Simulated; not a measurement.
# NbRu: a listed cell, distorted in several ways, part 2 of 2

Aim: see how energy, forces, stress and gap of NbRu answer to moves of single atoms, distortions that keep the symmetry, other functionals. Nothing is relaxed unless a step says so.

DFT PBE, scalar-relativistic, plane waves, PAW.

### Step 6. Another functional, on a distorted cell: PBEsol

What differs from the listed cell: strain xx, yy, zz, yz, xz, xy = +2.9, +5.0, +1.2, +0.0, -1.6, +0.0 %.

input.yaml

```yaml
crystal:
  lattice:
    - [2.3959832403, -1.7193414175, -0.037402668]
    - [2.3959832403, 1.7193414175, -0.037402668]
    - [-0.082951255, 0.0, 4.2866817385]
  atoms:
    - { symbol: Nb, position: [0.0, 0.0, 0.0] }
    - { symbol: Ru, position: [0.5, 0.5, 0.5] }
basis:
  ecutwfc: 420
kpoints:
  mp_grid: { grid: [16, 16, 10] }
hamiltonian:
  xc: pbesol
scf:
  occupations: { method: gaussian, width: 0.1 }
output:
  forces: true
  stress: true
  eigenvalues: true
  populations: true
```

Log, cut to the lines that bear on the results:

```text
Warning: RAYON_NUM_THREADS=1 ignored (pool sized by the plan → 1); use --threads N
[...]
Pseudopotentials: kind: paw
Pseudopotential: Nb, paw, valence charge 13, recommended cutoff 420 eV (normal), Nb.paw
Pseudopotential: Ru, paw, valence charge 16, recommended cutoff 420 eV (normal), Ru.paw
Functional definition: PBEsol
[...]
Crystal: 2 atoms, lattice volume = 35.307 Å³
Basis set: ecut = 420 eV, 687 PW (Γ), exchange–correlation on 40×40×60 points (8 copies of the dense FFT grid, shifted against one another)
Bands: 19, of which v1, the nominal top of the filled ones, is band 15 counted from 1 (14 counted from 0)
Symmetry: 4 space group operations
Space group: C2/m (ITA 12), of the structure as read, at distance tolerance 3.3e-5 Å
k-points: 690 of 2560
[...]
SCF iter   1: F=—  HF=-10311.692810 eV  |F-HF|=—  |Δ(HF+E_count)|=         —  Δρ=1.22e-2  dr2=8.10e-2  ethr=1.77e-3  ⟨swp⟩=4.9  Hψ=52546  notcnv=0
[...]
SCF converged after 7 iterations
Free energy (F): -10311.685264 eV
[...]
E sigma→0 (E₀):  -10311.677776 eV
Entropy (-TS):   -0.014976 eV (-7.488 meV/atom)
Fermi energy:    17.785381 eV
[...]
--- Forces (eV/Å), atoms counted from 1 ---
  atom   1  Nb     0.00000000     0.00000000     0.00000000
  atom   2  Ru     0.00000000     0.00000000    -0.00000000
[...]
--- Stress (GPa, compression-positive) ---
      -23.354945       0.000000       1.822338
        0.000000     -24.332594       0.000000
        1.822337       0.000000     -25.788680
  P = ⅓ Tr σ = -24.4921 GPa (-244.921 kbar)
--- Band table (eV; the first three rows and the last of 690) ---
  k-point 0: bands = ["-54.6557", "-37.2664", "-24.7206", "-24.5782", "-24.4504", "-13.3691", "-12.9678", "-12.8344", "11.1234", "13.1562", "14.5806", "15.4604", "16.4813", "17.3299", "17.5268", "18.6232", "20.3598", "20.4512", "20.5163"]
[...]
--- Löwdin populations: 2 sites ---
  site symbol       q [e]
     0     Nb     12.8810
     1     Ru     15.9561
  spilling = 0.005619 (of n_electrons = 29.000000)
```

Run time: 20 s. Hardware: 1 thread of an x86-64 CPU, shared host; peak memory 0.67 GiB.

By site:

```csv
atom,Löwdin electrons
Nb1,12.88
Ru2,15.96
```

The Löwdin counts miss 0.16 of the 29 electrons, which the atomic orbitals do not span, so they are no charges.

### Step 7. A change within the space group

Against the listed cell: strain xx, yy, zz, yz, xz, xy = -1.9, -1.5, -0.2, +0.0, -0.5, +0.0 %.

input.yaml, as its differences from that of step 6:

```diff
@@ -2,5 +2,5 @@
   lattice:
-    - [2.3959832403, -1.7193414175, -0.037402668]
-    - [2.3959832403, 1.7193414175, -0.037402668]
-    - [-0.082951255, 0.0, 4.2866817385]
+    - [2.2836587896, -1.6119296462, -0.0108994076]
+    - [2.2836587896, 1.6119296462, -0.0108994076]
+    - [-0.0340345175, 0.0, 4.226901067]
   atoms:
@@ -13,3 +13,3 @@
 hamiltonian:
-  xc: pbesol
+  xc: pbe
 scf:
```

Log, cut to the lines that bear on the results:

```text
Warning: RAYON_NUM_THREADS=1 ignored (pool sized by the plan → 1); use --threads N
[...]
[... 4 set-up lines as earlier in the session ...]
[...]
Crystal: 2 atoms, lattice volume = 31.118 Å³
Basis set: ecut = 420 eV, 611 PW (Γ), exchange–correlation on 40×40×60 points (8 copies of the dense FFT grid, shifted against one another)
Bands: 19, of which v1, the nominal top of the filled ones, is band 15 counted from 1 (14 counted from 0)
[... 1 set-up line as earlier in the session ...]
Space group: C2/m (ITA 12), of the structure as read, at distance tolerance 3.1e-5 Å
k-points: 690 of 2560
[...]
SCF iter   1: F=—  HF=-10431.111044 eV  |F-HF|=—  |Δ(HF+E_count)|=         —  Δρ=7.02e-3  dr2=1.53e-2  ethr=1.77e-3  ⟨swp⟩=5.0  Hψ=53332  notcnv=0
[...]
SCF converged after 6 iterations
Free energy (F): -10431.108463 eV
[...]
E sigma→0 (E₀):  -10431.102062 eV
Entropy (-TS):   -0.012802 eV (-6.401 meV/atom)
Fermi energy:    20.880576 eV
[...]
--- Forces (eV/Å), atoms counted from 1 ---
  atom   1  Nb     0.00000000     0.00000000     0.00000000
  atom   2  Ru     0.00000000     0.00000000     0.00000000
[...]
--- Stress (GPa, compression-positive) ---
        6.062550       0.000000       0.930958
        0.000000       5.925975       0.000000
        0.930959       0.000000       5.543290
  P = ⅓ Tr σ = 5.8439 GPa (58.439 kbar)
--- Band table (eV; the first three rows and the last of 690) ---
  k-point 0: bands = ["-51.8318", "-34.0969", "-21.9123", "-21.7125", "-21.5022", "-10.2271", "-9.6016", "-9.3812", "13.7374", "15.5039", "17.1681", "18.3942", "19.2359", "20.1215", "20.6819", "21.5489", "23.4331", "23.7930", "24.0886"]
[...]
--- Löwdin populations: 2 sites ---
  site symbol       q [e]
     0     Nb     12.9206
     1     Ru     15.9344
  spilling = 0.005000 (of n_electrons = 29.000000)
```

Run time: 17 s. Hardware: 1 thread of an x86-64 CPU, shared host; peak memory 0.61 GiB.

Per atom:

```csv
atom,Löwdin electrons
Nb1,12.92
Ru2,15.93
```

### Step 8. One atom moved

The change: atom 1 (Nb) moved by 0.09 Å.

input.yaml

```yaml
crystal:
  lattice:
    - [2.328933252, -1.637125, 0.0]
    - [2.328933252, 1.637125, 0.0]
    - [-0.0144865691, 0.0, 4.2370870204]
  atoms:
    - { symbol: Nb, position: [-0.0010288222, 0.0035218383, 0.0211277228] }
    - { symbol: Ru, position: [0.5, 0.5, 0.5] }
basis:
  ecutwfc: 420
kpoints:
  mp_grid: { grid: [16, 16, 10] }
hamiltonian:
  xc: pbe
scf:
  occupations: { method: gaussian, width: 0.1 }
output:
  forces: true
  stress: true
  eigenvalues: true
```

Log, cut to the lines that bear on the results:

```text
Warning: RAYON_NUM_THREADS=1 ignored (pool sized by the plan → 1); use --threads N
[...]
[... 4 set-up lines as earlier in the session ...]
[...]
Crystal: 2 atoms, lattice volume = 32.310 Å³
Basis set: ecut = 420 eV, 625 PW (Γ), exchange–correlation on 40×40×60 points (8 copies of the dense FFT grid, shifted against one another)
Bands: 19, of which v1, the nominal top of the filled ones, is band 15 counted from 1 (14 counted from 0)
Symmetry: 1 space group operations
Space group: P1 (ITA 1), of the structure as read, at distance tolerance 3.2e-5 Å
k-points: 1284 of 2560 (time reversal used)
[...]
SCF iter   1: F=—  HF=-10431.087634 eV  |F-HF|=—  |Δ(HF+E_count)|=         —  Δρ=6.90e-3  dr2=1.59e-2  ethr=1.77e-3  ⟨swp⟩=4.9  Hψ=98833  notcnv=0
[...]
SCF iter   7: F=-10431.085342 eV  HF=-10431.085342 eV  |F-HF|=1.52e-8  |Δ(HF+E_count)|=   2.63e-8  Δρ=9.89e-6  dr2=2.98e-8  ethr=3.45e-10  ⟨swp⟩=3.7  Hψ=95266  notcnv=0
[...]
SCF converged after 7 iterations
Free energy (F): -10431.085342 eV
[...]
E sigma→0 (E₀):  -10431.078680 eV
Entropy (-TS):   -0.013324 eV (-6.662 meV/atom)
Fermi energy:    19.989557 eV
[...]
--- Forces (eV/Å), atoms counted from 1 ---
  atom   1  Nb    -0.02176766    -0.02650741    -0.77623067
  atom   2  Ru     0.02176775     0.02650795     0.77616094
[...]
--- Stress (GPa, compression-positive) ---
       -2.731855      -0.001037       0.254213
       -0.001037      -0.879239       0.044485
        0.254213       0.044485      -1.413631
  P = ⅓ Tr σ = -1.6749 GPa (-16.749 kbar)
--- Band table (eV; the first three rows and the last of 1284) ---
  k-point 0: bands = ["-52.6806", "-35.0516", "-22.7552", "-22.5780", "-22.3920", "-11.1696", "-10.6256", "-10.4404", "12.9869", "14.7968", "16.4372", "17.4698", "18.3407", "19.3756", "19.7378", "20.6904", "22.5415", "22.8625", "22.9655"]
[...]
```

It took 42 s on 1 thread of an x86-64 CPU, shared host; peak memory 1 GiB.

Sizes of the forces (eV/Å): Nb1 0.78, Ru2 0.78.

### Step 9. A single atom displaced

The change: atom 2 (Ru) moved by 0.04 Å.

input.yaml, as its differences from that of step 8:

```diff
@@ -6,4 +6,4 @@
   atoms:
-    - { symbol: Nb, position: [-0.0010288222, 0.0035218383, 0.0211277228] }
-    - { symbol: Ru, position: [0.5, 0.5, 0.5] }
+    - { symbol: Nb, position: [0.0, 0.0, 0.0] }
+    - { symbol: Ru, position: [0.5166142459, 0.4958155897, 0.5012602998] }
 basis:
@@ -20 +20,2 @@
   eigenvalues: true
+  populations: true
```

Log:

```text
Warning: RAYON_NUM_THREADS=1 ignored (pool sized by the plan → 1); use --threads N
Engine: dft, x86_64-unknown-linux-gnu
[... 4 set-up lines as earlier in the session ...]
  parameter kappa = 0.804
  parameter beta = 0.06672455060314922
  exchange = pbe_x(kappa = kappa, mu = beta*pi^2/3)
  correlation = pbe_c(beta = beta)
Crystal: 2 atoms, lattice volume = 32.310 Å³
Basis set: ecut = 420 eV, 625 PW (Γ), exchange–correlation on 40×40×60 points (8 copies of the dense FFT grid, shifted against one another)
Bands: 19, of which v1, the nominal top of the filled ones, is band 15 counted from 1 (14 counted from 0)
[... 2 set-up lines as earlier in the session ...]
k-points: 1284 of 2560 (time reversal used)
Non-local potential: Nb, projectors of the file, l = 0: 3, l = 1: 2, l = 2: 2, l = 3: 1
Non-local potential: Ru, projectors of the file, l = 0: 3, l = 1: 2, l = 2: 2, l = 3: 1
PAW form: soft (Blöchl's): semilocal exchange-correlation on the pseudo side does not see the compensation charge
PAW one-centre angular grid: Nb, 590 points (default); XC on 64 Gauss nodes
PAW one-centre angular grid: Ru, 590 points (default); XC on 64 Gauss nodes
Initial density: superposition of atomic densities (neutral atoms: chi_scale 0, normalization atom), corrected by the library's trained network
Initial wavefunctions: pseudopotential atomic-orbital guess
Functional: x = pbe(κ = 0.804, μ = 0.2195149727645171), c = pbe(β = 0.06672455060314922)
SCF iter   1: F=—  HF=-10431.119183 eV  |F-HF|=—  |Δ(HF+E_count)|=         —  Δρ=6.90e-3  dr2=1.68e-2  ethr=1.77e-3  ⟨swp⟩=4.9  Hψ=98632  notcnv=0
preconditioner: auto → none  [metal: Δε(μ)=0.001 eV  Ē_g=4.952 eV  σ=0.100 eV  W_gap=0.01  n_scr=6 (ndim 8)  ℏωp=23.6 eV  f_vac=0.000  D(μ)=2.63/eV (n_scr^D=32)  sad-step TF]
SCF iter   2: F=—  HF=-10431.118322 eV  |F-HF|=—  |Δ(HF+E_count)|=   8.61e-4  Δρ=4.38e-3  dr2=1.22e-2  ethr=5.80e-5  ⟨swp⟩=1.9  Hψ=37852  notcnv=0
SCF iter   3: F=—  HF=-10431.116855 eV  |F-HF|=—  |Δ(HF+E_count)|=   1.47e-3  Δρ=1.13e-3  dr2=2.32e-4  ethr=4.22e-5  ⟨swp⟩=1.6  Hψ=30152  notcnv=0
SCF iter   4: F=—  HF=-10431.116796 eV  |F-HF|=—  |Δ(HF+E_count)|=   5.89e-5  Δρ=2.71e-4  dr2=2.60e-5  ethr=8.02e-7  ⟨swp⟩=2.6  Hψ=41577  notcnv=0
SCF iter   5: F=—  HF=-10431.116810 eV  |F-HF|=—  |Δ(HF+E_count)|=   1.33e-5  Δρ=8.00e-5  dr2=2.48e-6  ethr=8.97e-8  ⟨swp⟩=1.3  Hψ=27064  notcnv=0
SCF iter   6: F=—  HF=-10431.116810 eV  |F-HF|=—  |Δ(HF+E_count)|=   9.99e-8  Δρ=2.60e-5  dr2=5.24e-7  ethr=8.54e-9  ⟨swp⟩=2.0  Hψ=33871  notcnv=0
```

Wall time 44 s (1 thread of an x86-64 CPU, shared host).

Time ran out before the run ended; nothing from it is used below.

### Step 10. All points side by side

The summary covers parts 1 to 2.

```
step                                             case  energy (meV/atom)  pressure (GPa)  largest force (eV/Å)  gap on the mesh (eV)
   2                  a change within the space group               +0.0           -19.4                  0.00                  0.00
   3                  a change within the space group              -42.0           -14.6                  0.00                  0.00
   4                                   one atom moved             -145.8            -2.5                  0.16                  0.00
   5                  a change within the space group              +71.9           -24.3                  0.00                  0.00
   6  another functional, on a distorted cell: PBEsol                n/a           -24.5                  0.00                  0.00
   7                  a change within the space group             -141.8             5.8                  0.00                  0.00
   8                                   one atom moved             -130.1            -1.7                  0.78                  0.00
   9                          a single atom displaced            timeout
```

Energies are counted from step 2, with the smearing taken to zero. Other atoms or functionals have another zero of energy (n/a). A gap of 0.00 means none on the mesh at this level.

What this shows: Among the distorted cells of the listed formula and level the largest force, 0.78 eV/Å, comes in step 8, shared by 2 atoms. The pressure is 5.8 GPa in the smallest cell and -24.3 GPa in the largest; between them shape and moved atoms count too. The distorted cells of the listed formula and level show no gap on the mesh.
